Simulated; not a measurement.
# ZrSiH3+ (singlet): wave-function methods side by side, def2-SVP, part 2 of 2

Gaussian basis; def2-SVP, core rule «outside noble gas», up to 9 orbitals frozen. The steps go on from the part before.

## 7. CCSDT(Q) on UHF

File in.yaml:

```yaml
crystal:
  periodic: [false, false, false]
  atoms:
    - {symbol: Zr, position_ang: [-0.008859, 0.000000, 0.583581]}
    - {symbol: Si, position_ang: [0.095132, 0.000000, -1.723166]}
    - {symbol: H, position_ang: [-0.699272, -1.153566, -0.851546]}
    - {symbol: H, position_ang: [-0.699271, 1.153566, -0.851546]}
    - {symbol: H, position_ang: [-0.450481, 0.000000, -3.099406]}
basis:
  gaussian: {orbitals: def2-SVP}
total_charge: 1
magnetization: {spin_polarized: true, initial_magnetization: 0}
correlation: {method: ccsdt_q, electrons: outside_noble_gas}
```

On the command line:

```
$ dft run in.yaml --threads 1 --pin off --events-out ev --progress --plain --max-ram 2393MiB
```

Log:

```text
Functional definition: HF
  name "HF"
  cite "Fock, Z. Phys. 61, 126 (1930) doi:10.1007/BF01340294"
  parent pbe
  exchange = exact_x
  correlation = 0
1147 factors; integrals over basis functions are off by at most 2.2e-7 eV
mean field evaluation 1: about -9160.0433 eV, gradient 2.0e1 eV
mean field evaluation 2: about -9160.0477 eV, gradient 2.0e1 eV
mean field evaluation 4: about -9163.2003 eV, gradient 2.3e0 eV
mean field evaluation 8: about -9163.5157 eV, gradient 1.6e-1 eV
mean field evaluation 16: about -9163.5175 eV, gradient 1.7e-2 eV
mean field evaluation 32: about -9163.5176 eV, gradient 5.4e-6 eV
mean field evaluation 64: about -9164.1526 eV, gradient 2.9e-1 eV
mean field evaluation 96: about -9160.3930 eV, gradient 8.8e0 eV
mean field evaluation 128: about -9163.5175 eV, gradient 2.3e-2 eV
mean field evaluation 160: about -9164.1032 eV, gradient 4.7e-2 eV
mean field evaluation 192: about -9164.1032 eV, gradient 6.0e-2 eV
mean field evaluation 224: about -9164.1033 eV, gradient 4.8e-4 eV
mean field evaluation 256: about -9164.1825 eV, gradient 1.4e-1 eV
mean field evaluation 288: about -9164.1032 eV, gradient 6.0e-2 eV
mean field evaluation 320: about -9164.1874 eV, gradient 8.8e-4 eV
mean field evaluation 352: about -9163.7742 eV, gradient 1.6e0 eV
mean field evaluation 384: about -9164.1874 eV, gradient 2.5e-3 eV
mean field evaluation 416: about -9162.5664 eV, gradient 1.3e0 eV
mean field evaluation 448: about -9162.7469 eV, gradient 1.5e0 eV
mean field evaluation 480: about -9162.6448 eV, gradient 4.1e0 eV
mean field evaluation 512: about -9163.8321 eV, gradient 6.9e-1 eV
mean field evaluation 544: about -9162.8239 eV, gradient 1.5e0 eV
mean field evaluation 576: about -9162.8663 eV, gradient 2.3e0 eV
mean field evaluation 608: about -9162.8387 eV, gradient 1.9e0 eV
mean field evaluation 640: about -9163.2367 eV, gradient 1.4e0 eV
mean field evaluation 672: about -9162.1814 eV, gradient 1.5e0 eV
mean field -9164.18740877 eV, -336.7776755630 hartree, gradient 2.1e-6 eV, S^2 0.963627; 18 other end points of the search recorded, 0 dependent functions left out
determinant -9164.18740877 eV, -336.7776755630 hartree, with singles and doubles -9169.42799384 eV, -336.9702635121 hartree
determinant -9164.10333966 eV, -336.7745860803 hartree, with singles and doubles -9169.32502210 eV, -336.9664793704 hartree
determinant -9163.79735640 eV, -336.7633414029 hartree, with singles and doubles -9169.13882374 eV, -336.9596367070 hartree
determinant -9164.18740877 eV, -336.7776755630 hartree, with singles and doubles -9169.44195877 eV, -336.9707767137 hartree
determinant -9164.10333966 eV, -336.7745860803 hartree, with singles and doubles -9169.34454489 eV, -336.9671968198 hartree
determinant -9163.79735640 eV, -336.7633414029 hartree, with singles and doubles -9169.21023947 eV, -336.9622611866 hartree
determinant -9163.51756895 eV, -336.7530594035 hartree, with singles and doubles -9169.19827811 eV, -336.9618216149 hartree
9 core orbitals not correlated: weight in the atoms' cores, before any rotation towards them, 0.996 or more for the frozen orbitals, at most 0.003 for the correlated occupied ones
reference -9164.18740877 eV, -336.7776755630 hartree; 5, 5 occupied and 50, 50 virtual orbitals, 1147 factors
second order -4.30053033 eV of doubles, -0.00000000 eV of singles
cycle   1  -4.87709348 eV  change   -5.8e-1 eV  update   1.0e-1
cycle   2  -5.24885791 eV  change   -3.7e-1 eV  update   5.1e-2
cycle   3  -5.48014371 eV  change   -2.3e-1 eV  update   3.6e-2
cycle   4  -5.48244133 eV  change   -2.3e-3 eV  update   1.9e-2
cycle   5  -5.49125724 eV  change   -8.8e-3 eV  update   1.3e-2
cycle   6  -5.50399539 eV  change   -1.3e-2 eV  update   9.2e-3
cycle   7  -5.51219065 eV  change   -8.2e-3 eV  update   7.4e-3
cycle   8  -5.51672948 eV  change   -4.5e-3 eV  update   5.6e-3
cycle   9  -5.52316493 eV  change   -6.4e-3 eV  update   4.6e-3
cycle  10  -5.52451070 eV  change   -1.3e-3 eV  update   3.8e-3
cycle  11  -5.52565448 eV  change   -1.1e-3 eV  update   3.5e-3
cycle  12  -5.52698428 eV  change   -1.3e-3 eV  update   3.1e-3
cycle  13  -5.52989821 eV  change   -2.9e-3 eV  update   2.9e-3
cycle  14  -5.53414232 eV  change   -4.2e-3 eV  update   2.6e-3
cycle  15  -5.53718682 eV  change   -3.0e-3 eV  update   2.1e-3
cycle  16  -5.53879303 eV  change   -1.6e-3 eV  update   1.8e-3
cycle  17  -5.53970111 eV  change   -9.1e-4 eV  update   1.5e-3
cycle  18  -5.54018217 eV  change   -4.8e-4 eV  update   1.2e-3
cycle  19  -5.54066292 eV  change   -4.8e-4 eV  update   9.7e-4
cycle  20  -5.54135019 eV  change   -6.9e-4 eV  update   8.1e-4
cycle  21  -5.54193769 eV  change   -5.9e-4 eV  update   6.4e-4
cycle  22  -5.54221635 eV  change   -2.8e-4 eV  update   4.7e-4
cycle  23  -5.54231923 eV  change   -1.0e-4 eV  update   3.7e-4
cycle  24  -5.54242441 eV  change   -1.1e-4 eV  update   2.9e-4
cycle  25  -5.54258055 eV  change   -1.6e-4 eV  update   2.4e-4
cycle  26  -5.54272093 eV  change   -1.4e-4 eV  update   1.9e-4
cycle  27  -5.54277600 eV  change   -5.5e-5 eV  update   1.6e-4
cycle  28  -5.54284760 eV  change   -7.2e-5 eV  update   1.4e-4
cycle  29  -5.54288961 eV  change   -4.2e-5 eV  update   1.2e-4
cycle  30  -5.54292931 eV  change   -4.0e-5 eV  update   1.0e-4
cycle  31  -5.54297363 eV  change   -4.4e-5 eV  update   9.2e-5
cycle  32  -5.54300902 eV  change   -3.5e-5 eV  update   8.6e-5
cycle  33  -5.54305538 eV  change   -4.6e-5 eV  update   8.1e-5
cycle  34  -5.54309339 eV  change   -3.8e-5 eV  update   7.5e-5
cycle  35  -5.54312775 eV  change   -3.4e-5 eV  update   6.8e-5
cycle  36  -5.54316851 eV  change   -4.1e-5 eV  update   5.9e-5
cycle  37  -5.54320826 eV  change   -4.0e-5 eV  update   4.9e-5
cycle  38  -5.54324039 eV  change   -3.2e-5 eV  update   4.1e-5
cycle  39  -5.54326711 eV  change   -2.7e-5 eV  update   3.3e-5
cycle  40  -5.54329116 eV  change   -2.4e-5 eV  update   2.8e-5
cycle  41  -5.54330425 eV  change   -1.3e-5 eV  update   2.2e-5
cycle  42  -5.54331359 eV  change   -9.3e-6 eV  update   1.8e-5
cycle  43  -5.54332228 eV  change   -8.7e-6 eV  update   1.5e-5
cycle  44  -5.54333113 eV  change   -8.8e-6 eV  update   1.2e-5
cycle  45  -5.54333892 eV  change   -7.8e-6 eV  update   1.0e-5
cycle  46  -5.54334072 eV  change   -1.8e-6 eV  update   8.4e-6
cycle  47  -5.54334072 eV  change    2.9e-9 eV  update   7.4e-6
cycle  48  -5.54334024 eV  change    4.7e-7 eV  update   6.8e-6
cycle  49  -5.54333922 eV  change    1.0e-6 eV  update   6.0e-6
cycle  50  -5.54334021 eV  change   -9.9e-7 eV  update   5.4e-6
cycle  51  -5.54334140 eV  change   -1.2e-6 eV  update   5.0e-6
cycle  52  -5.54334285 eV  change   -1.4e-6 eV  update   4.6e-6
cycle  53  -5.54334435 eV  change   -1.5e-6 eV  update   4.2e-6
cycle  54  -5.54334579 eV  change   -1.4e-6 eV  update   3.8e-6
cycle  55  -5.54334812 eV  change   -2.3e-6 eV  update   3.4e-6
cycle  56  -5.54335113 eV  change   -3.0e-6 eV  update   3.0e-6
cycle  57  -5.54335427 eV  change   -3.1e-6 eV  update   2.6e-6
cycle  58  -5.54335760 eV  change   -3.3e-6 eV  update   2.2e-6
cycle  59  -5.54336021 eV  change   -2.6e-6 eV  update   1.8e-6
cycle  60  -5.54336117 eV  change   -9.6e-7 eV  update   1.4e-6
cycle  61  -5.54336181 eV  change   -6.5e-7 eV  update   1.1e-6
cycle  62  -5.54336197 eV  change   -1.5e-7 eV  update   9.4e-7
cycle  63  -5.54336228 eV  change   -3.1e-7 eV  update   7.4e-7
perturbative correction -0.01696988 eV, -0.0006236315 hartree
WARN: the results are in doubt because among natural orbitals the method converges to other amplitudes
Total energy: -9169.74774092 eV, -336.9820140007 hartree
In doubt: among natural orbitals the method converges to other amplitudes
```

Wall time 6 min (1 thread of AMD EPYC 7B13, shared host); peak memory 0.78 GiB.

From the report: ⟨S²⟩ of the determinant 0.964 (pure singlet: 0.00); correlation -5.5603 eV; T1 0.034; largest double amplitude 0.14. The determinant of CCSDT(Q) (⟨S²⟩ 0.96) is far from a pure spin state, so its energy mixes those of several spin states; high orders of coupled cluster remove much of that, low ones don't. Mind the lines of doubt at the end of the log.

## 8. CASSCF and MRCISD+Q, 8 electrons in 8 orbitals

in.yaml, as its differences from that of step 7:

```diff
@@ -11,3 +11,2 @@
 total_charge: 1
-magnetization: {spin_polarized: true, initial_magnetization: 0}
-correlation: {method: ccsdt_q, electrons: outside_noble_gas}
+correlation: {method: fic_mrcisd_q, electrons: outside_noble_gas, active_space: {window: {electrons: 8, orbitals: 8}}}
```

Same command.

Log:

```text
Functional definition: HF
  name "HF"
  cite "Fock, Z. Phys. 61, 126 (1930) doi:10.1007/BF01340294"
  parent pbe
  exchange = exact_x
  correlation = 0
653 factors; integrals over basis functions are off by at most 1.1e-3 eV
mean field evaluation 1: about -9160.0425 eV, gradient 2.8e1 eV
mean field evaluation 2: about -9160.0472 eV, gradient 2.8e1 eV
mean field evaluation 4: about -9163.2002 eV, gradient 3.2e0 eV
mean field evaluation 8: about -9163.5163 eV, gradient 2.3e-1 eV
mean field evaluation 16: about -9136.4851 eV, gradient 4.4e1 eV
mean field evaluation 32: about -9163.4914 eV, gradient 2.0e0 eV
mean field evaluation 64: about -9163.5252 eV, gradient 1.1e-1 eV
mean field -9163.51754512 eV, -336.7530585279 hartree, gradient 2.7e-6 eV, S^2 0.000000; 4 other end points of the search recorded, 0 dependent functions left out; unrestricted orbitals would lower it
reference -9163.51754512 eV, -336.7530585279 hartree; 14, 14 occupied and 50, 50 virtual orbitals, 653 factors
state -9165.14455718 eV, -336.8128501183 hartree
contracted CI cycle   1: correlation 0.00000000 eV, 0.0000000000 hartree, residual 1.45e1 eV
contracted CI cycle   2: correlation -3.61129577 eV, -0.1327126716 hartree, residual 3.17e0 eV
contracted CI cycle   3: correlation -3.82312946 eV, -0.1404974162 hartree, residual 1.07e0 eV
contracted CI cycle   4: correlation -3.85538194 eV, -0.1416826729 hartree, residual 5.65e-1 eV
contracted CI cycle   5: correlation -3.86682712 eV, -0.1421032758 hartree, residual 3.94e-1 eV
contracted CI cycle   6: correlation -3.87194126 eV, -0.1422912168 hartree, residual 2.38e-1 eV
contracted CI cycle   7: correlation -3.87345459 eV, -0.1423468305 hartree, residual 1.12e-1 eV
contracted CI cycle   8: correlation -3.87377066 eV, -0.1423584460 hartree, residual 4.97e-2 eV
contracted CI cycle   9: correlation -3.87383331 eV, -0.1423607482 hartree, residual 2.28e-2 eV
contracted CI cycle  10: correlation -3.87384743 eV, -0.1423612673 hartree, residual 1.21e-2 eV
contracted CI cycle  11: correlation -3.87385147 eV, -0.1423614156 hartree, residual 6.38e-3 eV
contracted CI cycle  12: correlation -3.87385258 eV, -0.1423614566 hartree, residual 3.32e-3 eV
contracted CI cycle  13: correlation -3.87385288 eV, -0.1423614676 hartree, residual 1.73e-3 eV
contracted CI cycle  14: correlation -3.87385297 eV, -0.1423614708 hartree, residual 1.03e-3 eV
state -9165.14455718 eV, -336.8128501183 hartree; corrected -9169.43219476 eV, -336.9704178931 hartree
state -9164.88883998 eV, -336.8034526846 hartree
contracted CI cycle   1: correlation 0.00000000 eV, 0.0000000000 hartree, residual 1.52e1 eV
contracted CI cycle   2: correlation -3.97399475 eV, -0.1460416134 hartree, residual 3.06e0 eV
contracted CI cycle   3: correlation -4.17345946 eV, -0.1533718064 hartree, residual 9.17e-1 eV
contracted CI cycle   4: correlation -4.19188201 eV, -0.1540488225 hartree, residual 2.93e-1 eV
contracted CI cycle   5: correlation -4.19400608 eV, -0.1541268806 hartree, residual 1.18e-1 eV
contracted CI cycle   6: correlation -4.19436711 eV, -0.1541401482 hartree, residual 5.14e-2 eV
contracted CI cycle   7: correlation -4.19443803 eV, -0.1541427546 hartree, residual 2.29e-2 eV
contracted CI cycle   8: correlation -4.19445304 eV, -0.1541433063 hartree, residual 1.13e-2 eV
contracted CI cycle   9: correlation -4.19445667 eV, -0.1541434394 hartree, residual 5.88e-3 eV
contracted CI cycle  10: correlation -4.19445762 eV, -0.1541434744 hartree, residual 2.94e-3 eV
contracted CI cycle  11: correlation -4.19445785 eV, -0.1541434830 hartree, residual 1.30e-3 eV
state -9164.88883998 eV, -336.8034526846 hartree; corrected -9169.50180530 eV, -336.9729760334 hartree
state -9164.88883998 eV, -336.8034526846 hartree; corrected -9169.50180530 eV, -336.9729760334 hartree
state -9165.11450938 eV, -336.8117458819 hartree
contracted CI cycle   1: correlation 0.00000000 eV, 0.0000000000 hartree, residual 1.46e1 eV
contracted CI cycle   2: correlation -3.70631118 eV, -0.1362044236 hartree, residual 3.16e0 eV
contracted CI cycle   3: correlation -3.91421585 eV, -0.1438447792 hartree, residual 9.62e-1 eV
contracted CI cycle   4: correlation -3.93775931 eV, -0.1447099855 hartree, residual 3.93e-1 eV
contracted CI cycle   5: correlation -3.94309360 eV, -0.1449060171 hartree, residual 2.43e-1 eV
contracted CI cycle   6: correlation -3.94535543 eV, -0.1449891378 hartree, residual 1.63e-1 eV
contracted CI cycle   7: correlation -3.94616225 eV, -0.1450187879 hartree, residual 8.63e-2 eV
contracted CI cycle   8: correlation -3.94636427 eV, -0.1450262122 hartree, residual 3.95e-2 eV
contracted CI cycle   9: correlation -3.94640472 eV, -0.1450276986 hartree, residual 1.70e-2 eV
contracted CI cycle  10: correlation -3.94641226 eV, -0.1450279758 hartree, residual 8.11e-3 eV
contracted CI cycle  11: correlation -3.94641391 eV, -0.1450280363 hartree, residual 3.74e-3 eV
contracted CI cycle  12: correlation -3.94641429 eV, -0.1450280500 hartree, residual 1.71e-3 eV
contracted CI cycle  13: correlation -3.94641437 eV, -0.1450280531 hartree, residual 8.10e-4 eV
state -9165.11450938 eV, -336.8117458819 hartree; corrected -9169.45907988 eV, -336.9714059029 hartree
state -9164.88883998 eV, -336.8034526846 hartree; corrected -9169.50180530 eV, -336.9729760334 hartree
the orbitals are reached from a further start. From the first start the search ends at -9165.14365721 eV, -336.8128170450 hartree
WARN: the results are in doubt because another end's mean lies 0.256 eV lower, and its corrected mean 0.070 eV higher
Total energy: -9169.50180530 eV, -336.9729760334 hartree
In doubt: another end's mean lies 0.256 eV lower, and its corrected mean 0.070 eV higher
```

Run time: 40 s. Hardware: 1 thread of AMD EPYC 7B13, shared host; peak memory 0.35 GiB.

From the report: 4,900 determinants; active occupations 2.00, 1.98, 1.94, 1.57, 0.26, 0.17, 0.06, 0.02. The program marks this result as in doubt; its last lines say why.

## 9. CASSCF and NEVPT2, 8 electrons in 8 orbitals

in.yaml, as its differences from that of step 8:

```diff
@@ -11,2 +11,2 @@
 total_charge: 1
-correlation: {method: fic_mrcisd_q, electrons: outside_noble_gas, active_space: {window: {electrons: 8, orbitals: 8}}}
+correlation: {method: sc_nevpt2, electrons: outside_noble_gas, active_space: {window: {electrons: 8, orbitals: 8}}}
```

Same command.

Log:

```text
Functional definition: HF
  name "HF"
  cite "Fock, Z. Phys. 61, 126 (1930) doi:10.1007/BF01340294"
  parent pbe
  exchange = exact_x
  correlation = 0
653 factors; integrals over basis functions are off by at most 1.1e-3 eV
mean field evaluation 1: about -9160.0425 eV, gradient 2.8e1 eV
mean field evaluation 2: about -9160.0472 eV, gradient 2.8e1 eV
mean field evaluation 4: about -9163.2002 eV, gradient 3.2e0 eV
mean field evaluation 8: about -9163.5163 eV, gradient 2.3e-1 eV
mean field evaluation 16: about -9136.4851 eV, gradient 4.4e1 eV
mean field evaluation 32: about -9163.4914 eV, gradient 2.0e0 eV
mean field evaluation 64: about -9163.5252 eV, gradient 1.1e-1 eV
mean field -9163.51754512 eV, -336.7530585279 hartree, gradient 2.7e-6 eV, S^2 0.000000; 4 other end points of the search recorded, 0 dependent functions left out; unrestricted orbitals would lower it
reference -9163.51754512 eV, -336.7530585279 hartree; 14, 14 occupied and 50, 50 virtual orbitals, 653 factors
state -9165.14455718 eV, -336.8128501183 hartree
state -9165.14455718 eV, -336.8128501183 hartree; corrected -9168.21119791 eV, -336.9255470864 hartree
state -9164.88883998 eV, -336.8034526846 hartree
state -9164.88883998 eV, -336.8034526846 hartree; corrected -9168.23376760 eV, -336.9263765073 hartree
state -9164.88883998 eV, -336.8034526846 hartree; corrected -9168.23376760 eV, -336.9263765073 hartree
state -9165.11450938 eV, -336.8117458819 hartree
state -9165.11450938 eV, -336.8117458819 hartree; corrected -9168.24874907 eV, -336.9269270662 hartree
state -9165.11450938 eV, -336.8117458819 hartree; corrected -9168.24874907 eV, -336.9269270662 hartree
the orbitals are reached from a further start. From the first start the search ends at -9165.14365721 eV, -336.8128170450 hartree
WARN: the results are in doubt because another end's mean lies 0.030 eV lower, and its corrected mean 0.038 eV higher
Total energy: -9168.24874907 eV, -336.9269270662 hartree
In doubt: another end's mean lies 0.030 eV lower, and its corrected mean 0.038 eV higher
```

It took 31 s on 1 thread of AMD EPYC 7B13, shared host.

From the report: 2,450 determinants; active occupations 1.99, 1.98, 1.94, 1.58, 0.42, 0.06, 0.02, 0.02. Mind the lines of doubt at the end of the log.

## 10. Misses and costs

No level here is safe as a reference; RCCSDT(Q) serves as a yardstick only. Rows without a time are mean-field rows or come out of runs for another level: lower rungs of the coupled-cluster runs, CASSCF and MRCISD of the multireference runs, or the Hartree-Fock search.

Differences are taken before rounding.

```
   method  energy from the lowest RHF (meV)  from RCCSDT(Q) (meV)   time
      RHF                               0.0               +6070.1       
      UHF                            -669.8               +5400.3       
     RMP2                           -4664.8               +1405.3       
     UMP2                           -4970.4               +1099.8       
    RCCSD                           -5682.9                +387.2       
    UCCSD                           -5924.4                +145.7       
 RCCSD(T)                           -5975.9                 +94.2  6.5 s
 UCCSD(T)                           -6153.6                 -83.5   37 s
   RCCSDT                           -6044.9                 +25.2       
   UCCSDT                           -6213.2                -143.1       
RCCSDT(Q)                           -6070.1                     0   35 s
UCCSDT(Q)                           -6230.2                -160.1  6 min
```

Not comparable, so not listed: CISD; CASSCF and MRCISD+Q, 8 electrons in 8 orbitals (they don't share determinant, frozen orbitals or solution with the rows shown, or repeat one).

Left out of the table: CASSCF frontier, NEVPT2 frontier (the active space lost an orbital or holds another state than full CI finds).

The program flags UCCSD(T), UCCSDT(Q) as in doubt (see the logs), so read those rows with care; the flags are other amplitudes.

## 11. Results

The summary covers parts 1 to 2.

| quantity | value |
| --- | --- |
| RCCSDT(Q) from the RHF energy | -6.0701 eV |
| RMP2 from RCCSDT(Q) | +1405.3 meV |
| UMP2 from RCCSDT(Q) | +1099.8 meV |
| RCCSD from RCCSDT(Q) | +387.2 meV |
| RCCSD(T) from RCCSDT(Q) | +94.2 meV |
| UCCSD(T) from RCCSDT(Q) | -83.5 meV |
| UCCSDT(Q) from RCCSDT(Q) | -160.1 meV |
| T1 diagnostic | 0.038 |

RCCSD(T) lands +94.2 meV from the yardstick (1.6 % of the correlation energy). CCSD(T) misses by +94.2 meV on the restricted determinant and by -83.5 meV on the unrestricted one; the two need not hold the same state or core. Warnings: restricted reference is unstable; spin contamination; large T1 diagnostic.
